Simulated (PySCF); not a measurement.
# Ways to converge the SCF of KNa⁺

Aim: find out which solver settings change the answer for KNa⁺.

Method: each script names its method and basis; program: PySCF 2.14.0.

3 further runs of the same task are left out: 3 that didn't finish.

### 1 Starting geometry

KNa⁺: 2 atoms, charge 1, spin multiplicity 2.

Bond lengths: K1–Na2 3.620 Å.

### 2 Base script

input.py

```python
from pyscf import gto, dft

mol = gto.M(
    atom='K 0 0 0; Na 0 0 3.62',
    basis='sbkjc',
    ecp={'K': 'sbkjc', 'Na': 'sbkjc'},
    charge=1,
    spin=1,
    symmetry=True,
    verbose=4,
)
mf = dft.UKS(mol, xc='r2scan')
mf = mf.density_fit(auxbasis='def2-universal-jkfit')
mf.kernel()
g = mf.nuc_grad_method()
g.grid_response = True
g.kernel()
mf.dip_moment()
print('orbital energies (hartree):', [e[max(0, n-3):n+3].round(4) for e, n in zip(mf.mo_energy, mol.nelec)])
```

Started as:

```bash
$ OMP_NUM_THREADS=1 python input.py
```

The log of this run is left out.

In short: E(SCF) = -0.193293 Eh, 6 cycles, ⟨S²⟩ = 0.750, gradient on the second atom -0.0079 Eh/bohr.

The bond length is a typed value, not an optimised one. The dipole of an ion depends on the origin.

### 3 Damping 0.95

Variant 1 changes damping: none → 0.95.

Changes to input.py since step 2:

```diff
@@ -13,2 +13,4 @@
 mf = mf.density_fit(auxbasis='def2-universal-jkfit')
+mf.damp = 0.95
+mf.diis_start_cycle = 8
 mf.kernel()
```

Started as:

```bash
$ OMP_NUM_THREADS=1 python input.py
```

What it wrote, shortened:

```text
[lines on the frontier levels of each cycle are left out]
PySCF version 2.14.0

[INPUT] verbose = 4
[INPUT] num. atoms = 2
[INPUT] num. electrons = 1
[INPUT] charge = 1
[INPUT] spin (= nelec alpha-beta = 2S) = 1
[INPUT] symmetry True subgroup None
[INPUT] Mole.unit = angstrom
[INPUT] Symbol           X                Y                Z      unit          X                Y                Z       unit  Magmom
[INPUT]  1 K      0.000000000000   0.000000000000   0.000000000000 AA    0.000000000000   0.000000000000   0.000000000000 Bohr   0.0
[INPUT]  2 Na     0.000000000000   0.000000000000   3.620000000000 AA    0.000000000000   0.000000000000   6.840808570926 Bohr   0.0

nuclear repulsion = 0.146181549977901
point group symmetry = Coov
symmetry origin: [0.         0.         2.50829648]
symmetry axis x: [1. 0. 0.]
symmetry axis y: [0. 1. 0.]
symmetry axis z: [0. 0. 1.]
num. orbitals of irrep A1 = 8
num. orbitals of irrep E1x = 4
num. orbitals of irrep E1y = 4
number of shells = 8
number of NR pGTOs = 32
number of NR cGTOs = 16
basis = sbkjc
ecp = {'K': 'sbkjc', 'Na': 'sbkjc'}

******** <class 'pyscf.df.df_jk.DFSymAdaptedUKS'> ********
method = DFSymAdaptedUKS
initial guess = minao
damping factor = 0.95
level_shift factor = 0
DIIS = <class 'pyscf.scf.diis.CDIIS'>
diis_start_cycle = 8
diis_space = 8
diis_damp = 0
SCF conv_tol = 1e-09
SCF conv_tol_grad = None
SCF max_cycles = 50
direct_scf = False
number electrons alpha = 1  beta = 0
XC library pyscf.dft.libxc version 7.0.0
    S. Lehtola, C. Steigemann, M. J.T. Oliveira, and M. A.L. Marques.,  SoftwareX 7, 1–5 (2018)
XC functionals = r2scan
    J. W. Furness, A. D. Kaplan, J. Ning, J. P. Perdew, and J. Sun.,  J. Phys. Chem. Lett. 11, 8208-8215 (2020)
    J. W. Furness, A. D. Kaplan, J. Ning, J. P. Perdew, and J. Sun.,  J. Phys. Chem. Lett. 11, 9248-9248 (2020)
    J. W. Furness, A. D. Kaplan, J. Ning, J. P. Perdew, and J. Sun.,  J. Phys. Chem. Lett. 11, 8208-8215 (2020)
    J. W. Furness, A. D. Kaplan, J. Ning, J. P. Perdew, and J. Sun.,  J. Phys. Chem. Lett. 11, 9248-9248 (2020)
radial grids:
    Treutler-Ahlrichs [JCP 102, 346 (1995); DOI:10.1063/1.469408] (M4) radial grids

becke partition: Becke, JCP 88, 2547 (1988); DOI:10.1063/1.454033
pruning grids: <function nwchem_prune>
grids dens level: 3
symmetrized grids: True
atomic radii adjust function: <function treutler_atomic_radii_adjust>
small_rho_cutoff = 0
Freeze 0 electrons in irreps []
    1 free electrons in irreps A1 E1x E1y
Set gradient conv threshold to 3.16228e-05
tot grids = 38144
init E= -0.310826494926766

cycle= 1 E= -0.187773748516417  delta_E= 0.123  |g|= 0.0281  |ddm|= 1.34
cycle= 2 E= -0.188393044995847  delta_E= -0.000619  |g|= 0.0266  |ddm|= 0.0254
cycle= 3 E= -0.188935671147945  delta_E= -0.000543  |g|= 0.0252  |ddm|= 0.0239
cycle= 4 E= -0.189412232551269  delta_E= -0.000477  |g|= 0.0239  |ddm|= 0.0226
cycle= 5 E= -0.189831677091812  delta_E= -0.000419  |g|= 0.0226  |ddm|= 0.0213
cycle= 6 E= -0.190201564398535  delta_E= -0.00037  |g|= 0.0214  |ddm|= 0.0202
cycle= 7 E= -0.19052833599802  delta_E= -0.000327  |g|= 0.0203  |ddm|= 0.0191
cycle= 8 E= -0.19325398175828  delta_E= -0.00273  |g|= 0.00227  |ddm|= 0.335
cycle= 9 E= -0.193291393355816  delta_E= -3.74e-05  |g|= 0.000398  |ddm|= 0.0428
cycle= 10 E= -0.193292668933808  delta_E= -1.28e-06  |g|= 3.29e-05  |ddm|= 0.00905
cycle= 11 E= -0.193292675303819  delta_E= -6.37e-09  |g|= 9.26e-07  |ddm|= 0.000882
cycle= 12 E= -0.193292675310357  delta_E= -6.54e-12  |g|= 7.75e-08  |ddm|= 1.91e-05
Extra cycle  E= -0.193292675310404  delta_E= -4.69e-14  |g|= 1.42e-08  |ddm|= 1.23e-06
converged SCF energy = -0.193292675310404  <S^2> = 0.75  2S+1 = 2

******** <class 'pyscf.df.grad.uks.Gradients'> for <class 'pyscf.df.df_jk.DFSymAdaptedUKS'> ********
unit = Eh/Bohr
grid_response = True
--------------- DFSymAdaptedUKS gradients ---------------
         x                y                z
0 K     0.0000000000     0.0000000000     0.0079263620
1 Na     0.0000000000     0.0000000000    -0.0079263620
----------------------------------------------

WARN: System has nonzero charge 1; the dipole moment is origin-dependent.
Location of origin: [0. 0. 0.]

Dipole moment(X, Y, Z, Debye):  0.00000,  0.00000,  5.89147
orbital energies (hartree): [array([-0.2634, -0.166 , -0.1556, -0.1556]), array([-0.2219, -0.1934, -0.1735])]
```

Run time: 3.8 s. Hardware: 1 thread of Arm Neoverse N1, shared host.

Outcome: E(SCF) = -0.193293 Eh (no change), 12 cycles, ⟨S²⟩ = 0.750, gradient on the second atom -0.0079 Eh/bohr.

The script also starts DIIS later, which adds to the count of cycles.

### 4 Convergence threshold 1e-11 hartree

Variant 2 changes convergence threshold: default → 1e-11 hartree.

Changes to input.py since step 2:

```diff
@@ -13,2 +13,3 @@
 mf = mf.density_fit(auxbasis='def2-universal-jkfit')
+mf.conv_tol = 1e-11
 mf.kernel()
```

Started as:

```bash
$ OMP_NUM_THREADS=1 python input.py
```

What it wrote, shortened:

```text
[lines on the frontier levels of each cycle are left out]
[... 31 set-up lines left out, the same as in an earlier log ...]
damping factor = 0
[... 2 set-up lines left out, the same as in an earlier log ...]
diis_start_cycle = 1
[... 2 set-up lines left out, the same as in an earlier log ...]
SCF conv_tol = 1e-11
[... 22 set-up lines left out, the same as in an earlier log ...]
Set gradient conv threshold to 3.16228e-06
[... 1 set-up line left out, the same as in an earlier log ...]
init E= -0.310826494926766

cycle= 1 E= -0.187773748516417  delta_E= 0.123  |g|= 0.0281  |ddm|= 1.34
cycle= 2 E= -0.193234681033013  delta_E= -0.00546  |g|= 0.00277  |ddm|= 0.452
cycle= 3 E= -0.193291948755564  delta_E= -5.73e-05  |g|= 0.000307  |ddm|= 0.0595
cycle= 4 E= -0.193292670147301  delta_E= -7.21e-07  |g|= 3.13e-05  |ddm|= 0.00668
cycle= 5 E= -0.193292675300695  delta_E= -5.15e-09  |g|= 1.08e-06  |ddm|= 0.000743
cycle= 6 E= -0.193292675310323  delta_E= -9.63e-12  |g|= 9.83e-08  |ddm|= 2.58e-05
Extra cycle  E= -0.193292675310401  delta_E= -7.83e-14  |g|= 2.28e-08  |ddm|= 1.41e-06
converged SCF energy = -0.193292675310401  <S^2> = 0.75  2S+1 = 2

******** <class 'pyscf.df.grad.uks.Gradients'> for <class 'pyscf.df.df_jk.DFSymAdaptedUKS'> ********
unit = Eh/Bohr
grid_response = True
--------------- DFSymAdaptedUKS gradients ---------------
         x                y                z
0 K     0.0000000000     0.0000000000     0.0079263625
1 Na     0.0000000000     0.0000000000    -0.0079263625
----------------------------------------------

WARN: System has nonzero charge 1; the dipole moment is origin-dependent.
Location of origin: [0. 0. 0.]

Dipole moment(X, Y, Z, Debye):  0.00000,  0.00000,  5.89147
orbital energies (hartree): [array([-0.2634, -0.166 , -0.1556, -0.1556]), array([-0.2219, -0.1934, -0.1735])]
```

Run time: 2.9 s. Hardware: 1 thread of Arm Neoverse N1, shared host.

Outcome: E(SCF) = -0.193293 Eh (no change), 6 cycles, ⟨S²⟩ = 0.750, gradient on the second atom -0.0079 Eh/bohr.

### 5 Convergence threshold 0.001 hartree

Variant 3 changes convergence threshold: default → 0.001 hartree.

Changes to input.py since step 2:

```diff
@@ -13,2 +13,3 @@
 mf = mf.density_fit(auxbasis='def2-universal-jkfit')
+mf.conv_tol = 0.001
 mf.kernel()
```

Started as:

```bash
$ OMP_NUM_THREADS=1 python input.py
```

What it wrote, shortened:

```text
[lines on the frontier levels of each cycle are left out]
[... 37 set-up lines left out, the same as in an earlier log ...]
SCF conv_tol = 0.001
[... 22 set-up lines left out, the same as in an earlier log ...]
Set gradient conv threshold to 0.0316228
[... 1 set-up line left out, the same as in an earlier log ...]
init E= -0.310826494926766

cycle= 1 E= -0.187773748516417  delta_E= 0.123  |g|= 0.0281  |ddm|= 1.34
cycle= 2 E= -0.193234681033013  delta_E= -0.00546  |g|= 0.00277  |ddm|= 0.452
cycle= 3 E= -0.193291948755564  delta_E= -5.73e-05  |g|= 0.000307  |ddm|= 0.0595
Extra cycle  E= -0.19329264071097  delta_E= -6.92e-07  |g|= 6.81e-05  |ddm|= 0.00551
converged SCF energy = -0.19329264071097  <S^2> = 0.75  2S+1 = 2

******** <class 'pyscf.df.grad.uks.Gradients'> for <class 'pyscf.df.df_jk.DFSymAdaptedUKS'> ********
unit = Eh/Bohr
grid_response = True
--------------- DFSymAdaptedUKS gradients ---------------
         x                y                z
0 K     0.0000000000     0.0000000000     0.0079275286
1 Na     0.0000000000     0.0000000000    -0.0079275286
----------------------------------------------

WARN: System has nonzero charge 1; the dipole moment is origin-dependent.
Location of origin: [0. 0. 0.]

Dipole moment(X, Y, Z, Debye):  0.00000,  0.00000,  5.89267
orbital energies (hartree): [array([-0.2635, -0.1663, -0.1557, -0.1557]), array([-0.222 , -0.1926, -0.1731])]
```

It took 2.6 s on 1 thread of Arm Neoverse N1, shared host.

Outcome: E(SCF) = -0.193293 Eh (no change), 3 cycles, ⟨S²⟩ = 0.750, gradient on the second atom -0.0079 Eh/bohr.

### 6 Initial guess mod_huckel

Variant 4 changes initial guess: minao → mod_huckel.

Changes to input.py since step 2:

```diff
@@ -13,2 +13,3 @@
 mf = mf.density_fit(auxbasis='def2-universal-jkfit')
+mf.init_guess = 'mod_huckel'
 mf.kernel()
```

Started as:

```bash
$ OMP_NUM_THREADS=1 python input.py
```

What it wrote, shortened:

```text
[lines on the frontier levels of each cycle are left out]
[... 30 set-up lines left out, the same as in an earlier log ...]
initial guess = mod_huckel
[... 30 set-up lines left out, the same as in an earlier log ...]
Initial guess from on-the-fly Huckel, doi:10.1021/acs.jctc.8b01089,
employing the updated GWH rule from doi:10.1021/ja00480a005.
Spherically averaged atomic HF for {'K', 'Na'}
[... 1 set-up line left out, the same as in an earlier log ...]
******** 1 electron system ********
Atomic HF for atom  K  converged. SCF energy = -0.147491279002421
[... 1 set-up line left out, the same as in an earlier log ...]
******** 1 electron system ********
Atomic HF for atom  Na  converged. SCF energy = -0.181597911815391
[... 1 set-up line left out, the same as in an earlier log ...]
[... 1 set-up line left out, the same as in an earlier log ...]
[... 1 set-up line left out, the same as in an earlier log ...]
[... 2 set-up lines left out, the same as in an earlier log ...]
init E= -0.174232094061352
cycle= 1 E= -0.193185887999587  delta_E= -0.019  |g|= 0.00417  |ddm|= 1.27
cycle= 2 E= -0.193289864759749  delta_E= -0.000104  |g|= 0.000603  |ddm|= 0.123
cycle= 3 E= -0.193292654661384  delta_E= -2.79e-06  |g|= 5.49e-05  |ddm|= 0.0166
cycle= 4 E= -0.193292675247142  delta_E= -2.06e-08  |g|= 3.18e-06  |ddm|= 0.00117
cycle= 5 E= -0.193292675310268  delta_E= -6.31e-11  |g|= 1.55e-07  |ddm|= 7.82e-05
Extra cycle  E= -0.193292675310398  delta_E= -1.31e-13  |g|= 3.12e-08  |ddm|= 2.07e-06
converged SCF energy = -0.193292675310398  <S^2> = 0.75  2S+1 = 2

******** <class 'pyscf.df.grad.uks.Gradients'> for <class 'pyscf.df.df_jk.DFSymAdaptedUKS'> ********
unit = Eh/Bohr
grid_response = True
--------------- DFSymAdaptedUKS gradients ---------------
         x                y                z
0 K     0.0000000000     0.0000000000     0.0079263631
1 Na     0.0000000000     0.0000000000    -0.0079263631
----------------------------------------------

WARN: System has nonzero charge 1; the dipole moment is origin-dependent.
Location of origin: [0. 0. 0.]

Dipole moment(X, Y, Z, Debye):  0.00000,  0.00000,  5.89147
orbital energies (hartree): [array([-0.2634, -0.166 , -0.1556, -0.1556]), array([-0.2219, -0.1934, -0.1735])]
```

Wall time 2.8 s (1 thread of Arm Neoverse N1, shared host).

Outcome: E(SCF) = -0.193293 Eh (no change), 5 cycles, ⟨S²⟩ = 0.750, gradient on the second atom -0.0079 Eh/bohr.

### 7 Initial guess 1e

Variant 5 changes initial guess: minao → 1e.

Changes to input.py since step 2:

```diff
@@ -13,2 +13,3 @@
 mf = mf.density_fit(auxbasis='def2-universal-jkfit')
+mf.init_guess = '1e'
 mf.kernel()
```

Started as:

```bash
$ OMP_NUM_THREADS=1 python input.py
```

What it wrote, shortened:

```text
[lines on the frontier levels of each cycle are left out]
[... 30 set-up lines left out, the same as in an earlier log ...]
initial guess = 1e
[... 30 set-up lines left out, the same as in an earlier log ...]
Initial guess from hcore.
[... 1 set-up line left out, the same as in an earlier log ...]
[... 1 set-up line left out, the same as in an earlier log ...]
[... 2 set-up lines left out, the same as in an earlier log ...]
init E= -0.193268466543021
cycle= 1 E= -0.193292342401931  delta_E= -2.39e-05  |g|= 0.000383  |ddm|= 0.0743
cycle= 2 E= -0.193292668020312  delta_E= -3.26e-07  |g|= 4.81e-05  |ddm|= 0.00402
cycle= 3 E= -0.193292675253936  delta_E= -7.23e-09  |g|= 2.77e-06  |ddm|= 0.000578
cycle= 4 E= -0.193292675310342  delta_E= -5.64e-11  |g|= 1.11e-07  |ddm|= 8.52e-05
Extra cycle  E= -0.193292675310403  delta_E= -6.13e-14  |g|= 2e-08  |ddm|= 1.52e-06
converged SCF energy = -0.193292675310403  <S^2> = 0.75  2S+1 = 2

******** <class 'pyscf.df.grad.uks.Gradients'> for <class 'pyscf.df.df_jk.DFSymAdaptedUKS'> ********
unit = Eh/Bohr
grid_response = True
--------------- DFSymAdaptedUKS gradients ---------------
         x                y                z
0 K     0.0000000000     0.0000000000     0.0079263627
1 Na     0.0000000000     0.0000000000    -0.0079263627
----------------------------------------------

WARN: System has nonzero charge 1; the dipole moment is origin-dependent.
Location of origin: [0. 0. 0.]

Dipole moment(X, Y, Z, Debye):  0.00000,  0.00000,  5.89147
orbital energies (hartree): [array([-0.2634, -0.166 , -0.1556, -0.1556]), array([-0.2219, -0.1934, -0.1735])]
```

Wall time 2.6 s (1 thread of Arm Neoverse N1, shared host).

Result: E(SCF) = -0.193293 Eh (no change), 4 cycles, ⟨S²⟩ = 0.750, gradient on the second atom -0.0079 Eh/bohr.

### 8 Side by side

| run | E(SCF) (hartree) | from base (eV) | cycles | gap, α spin (eV) |
| --- | --- | --- | --- | --- |
| base | -0.193293 | 0 | 6 | 2.65 |
| damping 0.95 | -0.193293 | 0.0000 | 12 | 2.65 |
| convergence threshold 1e-11 hartree | -0.193293 | 0.0000 | 6 | 2.65 |
| convergence threshold 0.001 hartree | -0.193293 | 0.0000 | 3 | 2.64 |
| initial guess mod_huckel | -0.193293 | 0.0000 | 5 | 2.65 |
| initial guess 1e | -0.193293 | 0.0000 | 4 | 2.65 |

Wall time on 1 thread of Arm Neoverse N1, shared host, start-up included: base 2.9 s; damping 0.95 3.8 s; convergence threshold 1e-11 hartree 2.9 s; convergence threshold 0.001 hartree 2.6 s; initial guess mod_huckel 2.8 s; initial guess 1e 2.6 s.

Distance from each run's final energy (log10 hartree) by cycle:

| run | cycle 1 | cycle 2 | cycle 3 | cycle 5 | cycle 8 | cycle 12 |
| --- | --- | --- | --- | --- | --- | --- |
| base | -2.3 | -4.2 | -6.1 | < -11 | done | done |
| damping 0.95 | -2.3 | -2.3 | -2.4 | -2.5 | -4.4 | < -11 |
| convergence threshold 1e-11 hartree | -2.3 | -4.2 | -6.1 | < -11 | done | done |
| convergence threshold 0.001 hartree | -2.3 | -4.2 | -6.2 | done | done | done |
| initial guess mod_huckel | -4.0 | -5.6 | -7.7 | < -11 | done | done |
| initial guess 1e | -6.5 | -8.1 | -10.2 | done | done | done |

The SCF energy stays the same, to the digits that matter, with damping 0.95 or convergence threshold 1e-11 hartree or convergence threshold 0.001 hartree or initial guess mod_huckel or initial guess 1e. The base needs 6 cycles and the run with damping 0.95 needs 12.
